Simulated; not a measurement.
**ZrSb2: one candidate structure**

Aim: relax ZrSb2 from this start, structure listed in a database for this formula (Pnnm, No. 58), and see where it ends.

Computed with an electronic-structure code (DFT PBE, scalar-relativistic, plane waves, PAW, unless a step's input says otherwise).

## (1) The system as given

The structure is orthorhombic, space group Pnnm (No. 58). The conventional cell has a = 10.050 Å, b = 15.053 Å, c = 3.934 Å, α = 90.00°, β = 90.00°, γ = 90.00°. Zr (site symmetry m) is surrounded by 8 Sb at 3.01 to 3.05 Å and 1 Zr at 3.40 Å. Around Zr (site symmetry m) lie 8 Sb at 2.96 to 3.06 Å. Sb (site symmetry m) has 3 Sb at 2.92 to 3.09 Å and 3 Zr at 3.02 to 3.06 Å as nearest neighbours. Around Sb (site symmetry m) lie 4 Zr at 3.02 to 3.46 Å and 2 Sb at 3.11 Å. Around Sb (site symmetry m) lie 4 Zr at 2.98 to 3.05 Å and 4 Sb at 3.09 to 3.11 Å. Around Sb (site symmetry m) lie 6 Zr at 2.96 to 3.04 Å and 1 Sb at 3.09 Å.

As a file:

```xyz
24
Lattice="10.0503 0.0000 0.0000 0.0000 15.0530 0.0000 0.0000 0.0000 3.9340" Properties=species:S:1:pos:R:3 pbc="T T T"
Zr    6.7232   14.9480    1.9670
Zr    3.3271    0.1050    1.9670
Zr    1.6980    7.6315    0.0000
Zr    8.3523    7.4215    0.0000
Zr    9.8483   11.2732    0.0000
Zr    0.2021    3.7798    0.0000
Zr    4.8231   11.3063    1.9670
Zr    5.2272    3.7467    1.9670
Sb    8.8794   14.1768    0.0000
Sb    1.1709    0.8762    0.0000
Sb    3.8543    8.4027    1.9670
Sb    6.1961    6.6503    1.9670
Sb    6.6613    9.9214    0.0000
Sb    3.3891    5.1315    0.0000
Sb    1.6361   12.6580    1.9670
Sb    8.4142    2.3950    1.9670
Sb    7.7519   12.0742    1.9670
Sb    2.2984    2.9787    1.9670
Sb    2.7268   10.5052    0.0000
Sb    7.3235    4.5477    0.0000
Sb    9.9302    9.0685    1.9670
Sb    0.1202    5.9844    1.9670
Sb    4.9050   13.5109    0.0000
Sb    5.1453    1.5421    0.0000
```

## (2) Probe: one point at the start

Contents of input.yaml:

```yaml
crystal:
  lattice:
    - [10.05032662, 0.0, 0.0]
    - [0.0, 15.05298149, 0.0]
    - [0.0, 0.0, 3.93402915]
  atoms:
    - { symbol: Zr, position: [0.66895404, 0.99302553, 0.5] }
    - { symbol: Zr, position: [0.33104596, 0.00697447, 0.5] }
    - { symbol: Zr, position: [0.16895404, 0.50697447, 0.0] }
    - { symbol: Zr, position: [0.83104596, 0.49302553, 0.0] }
    - { symbol: Zr, position: [0.97989476, 0.74890132, 0.0] }
    - { symbol: Zr, position: [0.02010524, 0.25109868, 0.0] }
    - { symbol: Zr, position: [0.47989476, 0.75109868, 0.5] }
    - { symbol: Zr, position: [0.52010524, 0.24890132, 0.5] }
    - { symbol: Sb, position: [0.88349731, 0.94179344, 0.0] }
    - { symbol: Sb, position: [0.11650269, 0.05820656, 0.0] }
    - { symbol: Sb, position: [0.38349731, 0.55820656, 0.5] }
    - { symbol: Sb, position: [0.61650269, 0.44179344, 0.5] }
    - { symbol: Sb, position: [0.66279129, 0.65910162, 0.0] }
    - { symbol: Sb, position: [0.33720871, 0.34089838, 0.0] }
    - { symbol: Sb, position: [0.16279129, 0.84089838, 0.5] }
    - { symbol: Sb, position: [0.83720871, 0.15910162, 0.5] }
    - { symbol: Sb, position: [0.77131318, 0.80211589, 0.5] }
    - { symbol: Sb, position: [0.22868682, 0.19788411, 0.5] }
    - { symbol: Sb, position: [0.27131318, 0.69788411, 0.0] }
    - { symbol: Sb, position: [0.72868682, 0.30211589, 0.0] }
    - { symbol: Sb, position: [0.98804509, 0.60244193, 0.5] }
    - { symbol: Sb, position: [0.01195491, 0.39755807, 0.5] }
    - { symbol: Sb, position: [0.48804509, 0.89755807, 0.0] }
    - { symbol: Sb, position: [0.51195491, 0.10244193, 0.0] }
basis:
  ecutwfc: 420
kpoints:
  mp_grid: { grid: [2, 2, 4] }
hamiltonian:
  xc: pbe
scf:
  occupations: { method: gaussian, width: 0.1 }
  lower_state_search: "off"
output:
  forces: true
  stress: true
  eigenvalues: true
```

Launch:

```
dft run input.yaml --threads 4 --pin off --max-ram 10240MiB --backend cpu --events-out ev --progress --plain --runs-dir out
```

Log, shortened:

```text
[...]
SCF converged after 7 iterations
Free energy (F): -137236.116151 eV
[...]
E sigma→0 (E₀):  -137236.107750 eV
Entropy (-TS):   -0.016802 eV (-0.700 meV/atom)
Fermi energy:    12.900509 eV
[...]
--- Forces (eV/Å), atoms counted from 1 ---
  atom   1  Zr     0.04225974    -0.01883371     0.00000000
  atom   2  Zr    -0.04225974     0.01883371     0.00000000
  atom   3  Zr     0.04225974     0.01883371     0.00000000
  atom   4  Zr    -0.04225974    -0.01883371     0.00000000
  atom   5  Zr    -0.00449351    -0.05759244     0.00000000
  atom   6  Zr     0.00449351     0.05759244     0.00000000
  atom   7  Zr    -0.00449351     0.05759244     0.00000000
  atom   8  Zr     0.00449351    -0.05759244     0.00000000
[...]
--- Stress (GPa, compression-positive) ---
        0.440075       0.000000       0.000000
        0.000000       0.479065       0.000000
        0.000000       0.000000       0.652175
  P = ⅓ Tr σ = 0.5238 GPa (5.238 kbar)
--- Band table (eV; the first three rows and the last of 12) ---
[...]
```

Wall time 26 s (4 threads of Arm Neoverse V2, shared host); peak memory 3 GiB.

From the probe: pressure 0.5 GPa, largest force 0.15 eV/Å, gap on this mesh none (metal). The gap decides the next run's mesh: 4×4×10 points.

## (3) Relaxing cell and atoms

input.yaml: that of step 2 with these lines changed.

```diff
@@ -33,3 +33,3 @@
 kpoints:
-  mp_grid: { grid: [2, 2, 4] }
+  mp_grid: { grid: [4, 4, 10] }
 hamiltonian:
@@ -38,3 +38,2 @@
   occupations: { method: gaussian, width: 0.1 }
-  lower_state_search: "off"
 output:
@@ -43 +42,10 @@
   eigenvalues: true
+  write_density: true
+  write_potential: true
+  elf: true
+  volumetric_format: npy
+relax:
+  adjacent_minimum: "off"
+  f_tol: 0.01
+  max_steps: 80
+  cell: { stress_tol: 0.05 }
```

Launch:

```
dft run input.yaml --threads 4 --pin off --max-ram 10240MiB --backend cpu --events-out ev --progress --plain --runs-dir out
```

Log:

```text
Warning: RAYON_NUM_THREADS=4 ignored (pool sized by the plan → 4); use --threads N
Engine: dft, aarch64-unknown-linux-gnu
Pseudopotentials: kind: paw
Pseudopotential: Zr, paw, valence charge 12, recommended cutoff 420 eV (normal), Zr.paw
Pseudopotential: Sb, paw, valence charge 15, recommended cutoff 420 eV (normal), Sb.paw
Functional definition: PBE
  parameter kappa = 0.804
  parameter beta = 0.06672455060314922
  exchange = pbe_x(kappa = kappa, mu = beta*pi^2/3)
  correlation = pbe_c(beta = beta)
Crystal: 24 atoms, lattice volume = 595.169 Å³
Basis set: ecut = 420 eV, 11611 PW (Γ), exchange–correlation on 144×216×54 points (8 copies of the dense FFT grid, shifted against one another)
Bands: 202, of which v1, the nominal top of the filled ones, is band 168 counted from 1 (167 counted from 0)
Symmetry: 8 space group operations
Space group: Pnnm (ITA 58), of the structure as read, at distance tolerance 8.4e-5 Å
k-points: 54 of 160
Non-local potential: Zr, projectors of the file, l = 0: 3, l = 1: 2, l = 2: 2, l = 3: 2
Non-local potential: Sb, projectors of the file, l = 0: 2, l = 1: 2, l = 2: 2, l = 3: 2
PAW form: soft (Blöchl's): semilocal exchange-correlation on the pseudo side does not see the compensation charge
PAW one-centre angular grid: Zr, 590 points (default); XC on 64 Gauss nodes
PAW one-centre angular grid: Sb, 590 points (default); XC on 64 Gauss nodes
Initial density: superposition of atomic densities (neutral atoms: chi_scale 0, normalization atom), corrected by the library's trained network
Initial wavefunctions: pseudopotential atomic-orbital guess
Functional: x = pbe(κ = 0.804, μ = 0.2195149727645171), c = pbe(β = 0.06672455060314922)
SCF iter   1: F=—  HF=-137236.093644 eV  |F-HF|=—  |Δ(HF+E_count)|=         —  Δρ=4.03e-3  dr2=4.07e-1  ethr=1.77e-3  ⟨swp⟩=6.5  Hψ=43421  notcnv=0  defer=3
preconditioner: auto → Kerker (q_TF=auto, 2.480 Å⁻¹)  [metal: Δε(μ)=0.019 eV  Ē_g=6.567 eV  σ=0.100 eV  W_gap=0.10  n_scr=154 (ndim 8)  ℏωp=16.1 eV  f_vac=0.000  D(μ)=4.93/eV (n_scr^D=14)]
SCF iter   2: F=—  HF=-137236.063543 eV  |F-HF|=—  |Δ(HF+E_count)|=   3.01e-2  Δρ=2.19e-3  dr2=1.08e-1  ethr=1.21e-4  ⟨swp⟩=1.0  Hψ=12583  notcnv=0  defer=6
SCF iter   3: F=—  HF=-137236.058949 eV  |F-HF|=—  |Δ(HF+E_count)|=   4.59e-3  Δρ=7.01e-4  dr2=1.50e-2  ethr=3.23e-5  ⟨swp⟩=2.0  Hψ=11131  notcnv=0  defer=6
SCF iter   4: F=—  HF=-137236.057382 eV  |F-HF|=—  |Δ(HF+E_count)|=   1.57e-3  Δρ=2.21e-4  dr2=1.52e-3  ethr=4.46e-6  ⟨swp⟩=2.0  Hψ=11852  notcnv=0  defer=6
SCF iter   5: F=—  HF=-137236.057240 eV  |F-HF|=—  |Δ(HF+E_count)|=   1.42e-4  Δρ=1.19e-4  dr2=1.82e-4  ethr=4.51e-7  ⟨swp⟩=2.0  Hψ=11365  notcnv=0  defer=6
SCF iter   6: F=—  HF=-137236.057239 eV  |F-HF|=—  |Δ(HF+E_count)|=   1.12e-6  Δρ=2.76e-5  dr2=1.58e-5  ethr=5.42e-8  ⟨swp⟩=2.0  Hψ=12225  notcnv=0  defer=6
SCF iter   7: F=—  HF=-137236.057757 eV  |F-HF|=—  |Δ(HF+E_count)|=   5.18e-4  Δρ=1.00e-5  dr2=1.90e-6  ethr=4.70e-9  ⟨swp⟩=2.0  Hψ=13245  notcnv=0  defer=6
SCF iter   8: F=—  HF=-137236.057757 eV  |F-HF|=—  |Δ(HF+E_count)|=   2.86e-8  Δρ=3.77e-6  dr2=2.62e-7  ethr=5.64e-10  ⟨swp⟩=2.2  Hψ=13811  notcnv=0  defer=6
SCF iter   9: F=-137236.057757 eV  HF=-137236.057757 eV  |F-HF|=5.33e-9  |Δ(HF+E_count)|=   2.09e-8  Δρ=1.11e-6  dr2=1.60e-8  ethr=2.98e-11  ⟨swp⟩=14.1  Hψ=79902  notcnv=0
SCF 1 converged in 9 iterations: F = -137236.057757 eV  dr2 = 1.60e-8
relax step   1: F+E_penalty+E_count = -137236.05775724 eV  Δ(F+E_penalty+E_count) = +0.000e0 eV  max|allowed force component| = 1.607e-1 eV/Å  Δτ_max = 0.0000 Å  P = +0.452 GPa  Ω = 595.169 Å³  (9 SCF iters, dr2 threshold 1.00e-7 eV, accepted)
[... 14 lines left out ...]
relax step   2: F+E_penalty+E_count = -137236.05106138 eV  Δ(F+E_penalty+E_count) = +6.696e-3 eV  max|allowed force component| = 1.523e-1 eV/Å  Δτ_max = 0.0616 Å  P = -0.535 GPa  Ω = 600.519 Å³  energy of the carried Pulay correction = -1.159e-3 eV  (7 SCF iters, dr2 threshold 1.61e-6 eV, rejected (line search))
[... 15 lines left out ...]
relax step   3: F+E_penalty+E_count = -137236.07354241 eV  Δ(F+E_penalty+E_count) = -1.579e-2 eV  max|allowed force component| = 1.456e-2 eV/Å  Δτ_max = 0.0300 Å  P = -0.028 GPa  Ω = 597.756 Å³  energy of the carried Pulay correction = -5.617e-4 eV  (10 SCF iters, accepted)
[... 12 lines left out ...]
relax step   4: F+E_penalty+E_count = -137236.07372050 eV  Δ(F+E_penalty+E_count) = -1.781e-4 eV  max|allowed force component| = 1.351e-2 eV/Å  Δτ_max = 0.0112 Å  P = +0.020 GPa  Ω = 597.304 Å³  energy of the carried Pulay correction = -4.637e-4 eV  (7 SCF iters, dr2 threshold 1.33e-8 eV, accepted)
[... 12 lines left out ...]
relax step   5: F+E_penalty+E_count = -137236.07403452 eV  Δ(F+E_penalty+E_count) = -3.140e-4 eV  max|allowed force component| = 2.607e-3 eV/Å  Δτ_max = 0.0038 Å  P = +0.003 GPa  Ω = 597.440 Å³  energy of the carried Pulay correction = -4.932e-4 eV  (7 SCF iters, dr2 threshold 1.14e-8 eV, accepted)
[... 9 lines left out ...]
relax step   6: F+E_penalty+E_count = -137236.07453271 eV  Δ(F+E_penalty+E_count) = -4.982e-4 eV  max|allowed force component| = 2.603e-3 eV/Å  Δτ_max = 0.0000 Å  P = +0.002 GPa  Ω = 597.440 Å³  stress off target by 5.40e-3 GPa  SCF on the basis re-selected at this cell (its energy is not comparable with the rows above)  (4 SCF iters)
basis re-selected at this cell: Δ(F+E_penalty+E_count) = -4.982e-4 eV, ΔP = -0.000 GPa vs the last step (what re-selecting the basis moved, of the pressure what is left beyond the Pulay correction that the steps carried, after the strain that the cell walked since its last selection, with what the two solves' SCF thresholds leave and, on support functions, any second-order correction that the steps lacked; it is no measure of the basis error at this ecutwfc). This SCF's stress stands 5.40e-3 GPa from its target on what of the cell is left free (relax.cell.stress_tol is 5.00e-2 GPa) and its largest allowed force component is 2.60e-3 eV/Å (relax.f_tol is 1.00e-2 eV/Å): within both
SCF converged after 4 iterations
Free energy (F): -137236.074533 eV
Harris-Foulkes:  -137236.074533 eV  (|F-HF|=2.91e-11)
Internal energy: -137236.048158 eV  (E = F + TS)
E sigma→0 (E₀):  -137236.061345 eV
Entropy (-TS):   -0.026375 eV (-1.099 meV/atom)
Fermi energy:    12.830097 eV
--- Per-component energies (eV) ---
  E_band       = -2935.073611
  E_kinetic    = 5990.699945
  E_local      = -28515.653921  (includes V_loc(G=0)·N_el)
  E_nonlocal   = 6451.356564
  E_hartree    = 12404.931551
  E_xc         = -3518.147715
  E_vxc        = -3082.473670  (∫ρ·V_xc dr)
  E_paw        = -96857.952279  (= ΣΔE_a)
  E_vpaw       = -8588.866429  (= ΣTr[D̂ρ^β])
  E_aug_tail   = 0.000172  (compensation charges beyond the density's cutoff)
  E_ewald      = -33191.282475
  E_smearing   = -0.026375  (= −TS)
  E_closure    = 0.000000  (closes the sum)
  Σ components = -137236.074533   (vs F -137236.074533, Δ=0.00e0)
--- Forces (eV/Å), atoms counted from 1 ---
  atom   1  Zr    -0.00107275    -0.00248906     0.00000000
  atom   2  Zr     0.00107275     0.00248906     0.00000000
  atom   3  Zr    -0.00107275     0.00248906     0.00000000
  atom   4  Zr     0.00107275    -0.00248906     0.00000000
  atom   5  Zr    -0.00009436     0.00000484     0.00000000
  atom   6  Zr     0.00009436    -0.00000484     0.00000000
  atom   7  Zr    -0.00009436    -0.00000484     0.00000000
  atom   8  Zr     0.00009436     0.00000484     0.00000000
  atom   9  Sb     0.00201415     0.00062959     0.00000000
  atom  10  Sb    -0.00201415    -0.00062959     0.00000000
  atom  11  Sb     0.00201415    -0.00062959     0.00000000
  atom  12  Sb    -0.00201415     0.00062959     0.00000000
  atom  13  Sb    -0.00040636     0.00074365     0.00000000
  atom  14  Sb     0.00040636    -0.00074365     0.00000000
  atom  15  Sb    -0.00040636    -0.00074365     0.00000000
  atom  16  Sb     0.00040636     0.00074365     0.00000000
  atom  17  Sb     0.00030250    -0.00038868     0.00000000
  atom  18  Sb    -0.00030250     0.00038868     0.00000000
  atom  19  Sb     0.00030250     0.00038868     0.00000000
  atom  20  Sb    -0.00030250    -0.00038868     0.00000000
  atom  21  Sb     0.00080516     0.00260313     0.00000000
  atom  22  Sb    -0.00080516    -0.00260313     0.00000000
  atom  23  Sb     0.00080516    -0.00260313     0.00000000
  atom  24  Sb    -0.00080516     0.00260313     0.00000000
  max |Σ_I F_I| component: 1.30e-18 eV/Å
--- Stress (GPa, compression-positive) ---
        0.000788      -0.000000      -0.000000
       -0.000000       0.000612       0.000000
       -0.000000       0.000000       0.005396
  P = ⅓ Tr σ = 0.0023 GPa (0.023 kbar)
--- Band table (eV; the first three rows and the last of 54) ---
  k-point 0: bands = ["-36.4785", "-36.4785", "-36.4784", "-36.4784", "-36.4008", "-36.4008", "-36.3890", "-36.3890", "-16.4161", "-16.4151", "-16.4142", "-16.4142", "-16.4098", "-16.4094", "-16.4038", "-16.4033", "-16.3380", "-16.3380", "-16.3352", "-16.3345", "-16.3129", "-16.3129", "-16.3086", "-16.3086", "-16.2867", "-16.2860", "-16.2853", "-16.2850", "-16.2085", "-16.2080", "-16.1859", "-16.1852", "-16.1834", "-16.1832", "-16.1696", "-16.1621", "-16.1621", "-16.1605", "-16.1431", "-16.1357", "-16.1235", "-16.1229", "-16.1117", "-16.1108", "-16.1107", "-16.1106", "-16.1043", "-16.1040", "-16.0753", "-16.0752", "-16.0692", "-16.0692", "-16.0644", "-16.0610", "-16.0605", "-16.0599", "-16.0525", "-16.0523", "-16.0523", "-16.0520", "-16.0476", "-16.0466", "-16.0429", "-16.0410", "-16.0257", "-16.0256", "-16.0187", "-16.0187", "-15.9588", "-15.9588", "-15.9458", "-15.9455", "-15.9207", "-15.9201", "-15.9140", "-15.9139", "-15.8992", "-15.8991", "-15.8881", "-15.8878", "-15.8855", "-15.8850", "-15.8829", "-15.8828", "-15.8823", "-15.8822", "-15.8664", "-15.8659", "-14.5607", "-14.5586", "-14.5484", "-14.5474", "-14.5398", "-14.5294", "-14.5271", "-14.5267", "-14.4971", "-14.4918", "-14.4879", "-14.4868", "-14.4860", "-14.4838", "-14.4836", "-14.4811", "-14.4803", "-14.4795", "-14.3960", "-14.3939", "-14.3769", "-14.3769", "-14.3214", "-14.3212", "0.7161", "1.1526", "1.4568", "1.7029", "2.1404", "2.3397", "2.5744", "3.0468", "3.0542", "3.1484", "3.4380", "3.8900", "4.0964", "4.9462", "5.0756", "5.2636", "7.5032", "8.2436", "8.3082", "8.3893", "8.5193", "8.7429", "8.7519", "9.2198", "9.3726", "9.5530", "9.6042", "9.7683", "9.7913", "10.2157", "10.5262", "10.5354", "10.5662", "10.5794", "10.7615", "10.7716", "10.7802", "10.9211", "11.0714", "11.1267", "11.2219", "11.3464", "11.4062", "11.4130", "11.5673", "11.5828", "11.6483", "12.0307", "12.1544", "12.1979", "12.4308", "12.5347", "12.5686", "12.6268", "12.7011", "12.7812", "13.1857", "13.2804", "13.3678", "13.5154", "13.5846", "13.6362", "13.6597", "13.8627", "13.8685", "13.8965", "14.0747", "14.0950", "14.1004", "14.3776", "14.3850", "14.4416", "14.4498", "14.5320", "14.5757", "14.7432", "14.8589", "15.1916", "15.4239", "15.4923", "15.4934", "15.4984", "15.5437", "15.5564", "15.7421", "15.9153", "15.9182", "16.0813", "16.0867", "16.2708"]
[... 3 lines left out ...]
--- Relaxed structure (5 steps of the walk, 4 accepted, 1 SCFs on fresh bases) ---
  F+E_penalty+E_count = -137236.07453271 eV   max|allowed force component| = 2.603e-3 eV/Å   (the final SCF, on the basis selected at the relaxed cell)
  cell:  # Å, volume = 597.4401 Å³
    - [10.067970046629366, 0.0, 0.0]
    - [0.0, 15.09116178687888, 0.0]
    - [0.0, 0.0, 3.9321475685289453]
  atoms:
    - { symbol: Zr, position: [0.6683954985946571, 0.9933219817440829, 0.5] }
    - { symbol: Zr, position: [0.3316045014053429, 0.006678018255917193, 0.5] }
    - { symbol: Zr, position: [0.16839549859465702, 0.5066780182559172, 0.0] }
    - { symbol: Zr, position: [0.8316045014053431, 0.4933219817440828, 0.0] }
    - { symbol: Zr, position: [0.9789353151232337, 0.7489761448980312, 0.0] }
    - { symbol: Zr, position: [0.021064684876766483, 0.25102385510196884, 0.0] }
    - { symbol: Zr, position: [0.47893531512323356, 0.7510238551019689, 0.5] }
    - { symbol: Zr, position: [0.5210646848767665, 0.24897614489803127, 0.5] }
    - { symbol: Sb, position: [0.8828621973327518, 0.9419054529695775, 0.0] }
    - { symbol: Sb, position: [0.11713780266724823, 0.058094547030422584, 0.0] }
    - { symbol: Sb, position: [0.38286219733275173, 0.5580945470304227, 0.5] }
    - { symbol: Sb, position: [0.6171378026672484, 0.44190545296957745, 0.5] }
    - { symbol: Sb, position: [0.660722903881908, 0.6570120840682544, 0.0] }
    - { symbol: Sb, position: [0.33927709611809204, 0.34298791593174566, 0.0] }
    - { symbol: Sb, position: [0.160722903881908, 0.8429879159317457, 0.5] }
    - { symbol: Sb, position: [0.8392770961180919, 0.15701208406825432, 0.5] }
    - { symbol: Sb, position: [0.7697145974687931, 0.8017481061891133, 0.5] }
    - { symbol: Sb, position: [0.230285402531207, 0.19825189381088695, 0.5] }
    - { symbol: Sb, position: [0.269714597468793, 0.6982518938108869, 0.0] }
    - { symbol: Sb, position: [0.7302854025312069, 0.3017481061891132, 0.0] }
    - { symbol: Sb, position: [0.9883725652996337, 0.6029074319882863, 0.5] }
    - { symbol: Sb, position: [0.011627434700366184, 0.3970925680117138, 0.5] }
    - { symbol: Sb, position: [0.4883725652996339, 0.8970925680117139, 0.0] }
    - { symbol: Sb, position: [0.5116274347003663, 0.10290743198828631, 0.0] }
```

Run time: 15 min. Hardware: 4 threads of Arm Neoverse V2, shared host; peak memory 5.7 GiB.

Relaxation path:

```
step  energy from step 1 (eV/cell)  largest force component (eV/Å)  pressure (GPa)  volume (Å³)
   1                        0.0000                          0.1607            0.45       595.17
   2                        0.0067                          0.1523           -0.53       600.52
   3                       -0.0158                          0.0146           -0.03       597.76
   4                       -0.0160                          0.0135            0.02       597.30
   5                       -0.0163                          0.0026            0.00       597.44
   6                       -0.0168                          0.0026            0.00       597.44
```

Step 1 is the start. Step 6 repeats the geometry before it on a plane-wave basis chosen anew for that cell, so its energy need not be comparable with the rows above. Step 2 was tried and not accepted.

|  | before | after | change |
| --- | --- | --- | --- |
| a (Å) | 10.050 | 10.068 | +0.2 % |
| b (Å) | 15.053 | 15.091 | +0.3 % |
| c (Å) | 3.934 | 3.932 | 0.0 % |
| volume (Å³/atom) | 24.80 | 24.89 | +0.4 % |
| shortest distance (Å) | 2.925 | 2.939 | +0.5 % |
| space group (0.01 Å) | Pnnm | Pnnm | same |

Forces and stress were held to the start's 8 operations: a distortion of lower symmetry was not tested.

Density in a lattice plane of the grid's cell (edges 10.07 and 15.09 Å, at 0.000 of the third edge), which holds Zr and Sb.

Values in e/Å³, 12 rows by 8 columns:
```
 0.28  0.05  0.05  0.34 12.10  0.22  0.19  9.49
 0.21  0.11  0.06  0.15  0.66  0.09  0.07  0.20
 3.53  0.22  1.04  0.28  0.11  0.17  0.14  0.50
 0.20  0.19  5.39  0.32  0.13  9.33  0.73  0.10
 0.12  0.20  0.21  0.10  0.05  0.33  0.29  0.13
 0.16  3.81  1.40  0.08  0.03  0.08  1.40  3.81
 0.12  0.13  0.29  0.33  0.05  0.10  0.21  0.20
 0.20  0.10  0.73  9.33  0.13  0.32  5.39  0.19
 3.53  0.50  0.14  0.17  0.11  0.28  1.04  0.22
 0.21  0.20  0.07  0.09  0.66  0.15  0.06  0.11
 0.28  9.49  0.19  0.22 12.10  0.34  0.05  0.05
 0.32  0.77  0.16  0.14  0.22  0.14  0.16  0.77
```
Columns run along the first of these edges and rows up along the second, over one cell in 8 and 12 even steps from the bottom left corner. Atoms in the plane (fractional): Zr at (0.17, 0.51), Zr at (0.83, 0.49), Zr at (0.98, 0.75), Zr at (0.02, 0.25), Sb at (0.88, 0.94), Sb at (0.12, 0.06), Sb at (0.66, 0.66), Sb at (0.34, 0.34), Sb at (0.27, 0.70), Sb at (0.73, 0.30), Sb at (0.49, 0.90), Sb at (0.51, 0.10).

ELF in the same plane.

Values, 12 rows by 8 columns:
```
0.51 0.05 0.08 0.51 0.01 0.59 0.39 0.03
0.15 0.23 0.07 0.35 0.39 0.20 0.09 0.38
0.21 0.28 0.30 0.60 0.26 0.41 0.30 0.31
0.10 0.55 0.08 0.38 0.36 0.02 0.34 0.15
0.27 0.10 0.24 0.17 0.07 0.46 0.60 0.08
0.37 0.68 0.65 0.20 0.04 0.20 0.65 0.68
0.27 0.08 0.60 0.46 0.07 0.17 0.24 0.10
0.10 0.15 0.34 0.02 0.36 0.38 0.08 0.55
0.21 0.31 0.30 0.41 0.26 0.60 0.30 0.28
0.15 0.38 0.09 0.20 0.39 0.35 0.07 0.23
0.51 0.03 0.39 0.59 0.01 0.51 0.08 0.05
0.61 0.36 0.55 0.35 0.28 0.35 0.55 0.36
```
Columns run along the first of these edges and rows up along the second, over one cell in 8 and 12 even steps from the bottom left corner. Atoms in the plane (fractional): Zr at (0.17, 0.51), Zr at (0.83, 0.49), Zr at (0.98, 0.75), Zr at (0.02, 0.25), Sb at (0.88, 0.94), Sb at (0.12, 0.06), Sb at (0.66, 0.66), Sb at (0.34, 0.34), Sb at (0.27, 0.70), Sb at (0.73, 0.30), Sb at (0.49, 0.90), Sb at (0.51, 0.10).

Both are smooth fields of the valence electrons: close to the nuclei they are not physical.

Maxima of ELF outside the ion cores: 0.69 on the Sb–Zr line, 1.3 Å from Sb; 0.67 beside Sb, off the lines to its neighbours, 1.5 Å from Sb; 0.61 on the Sb–Sb line, 1.5 Å from Sb.

[end of part 1 of 2]
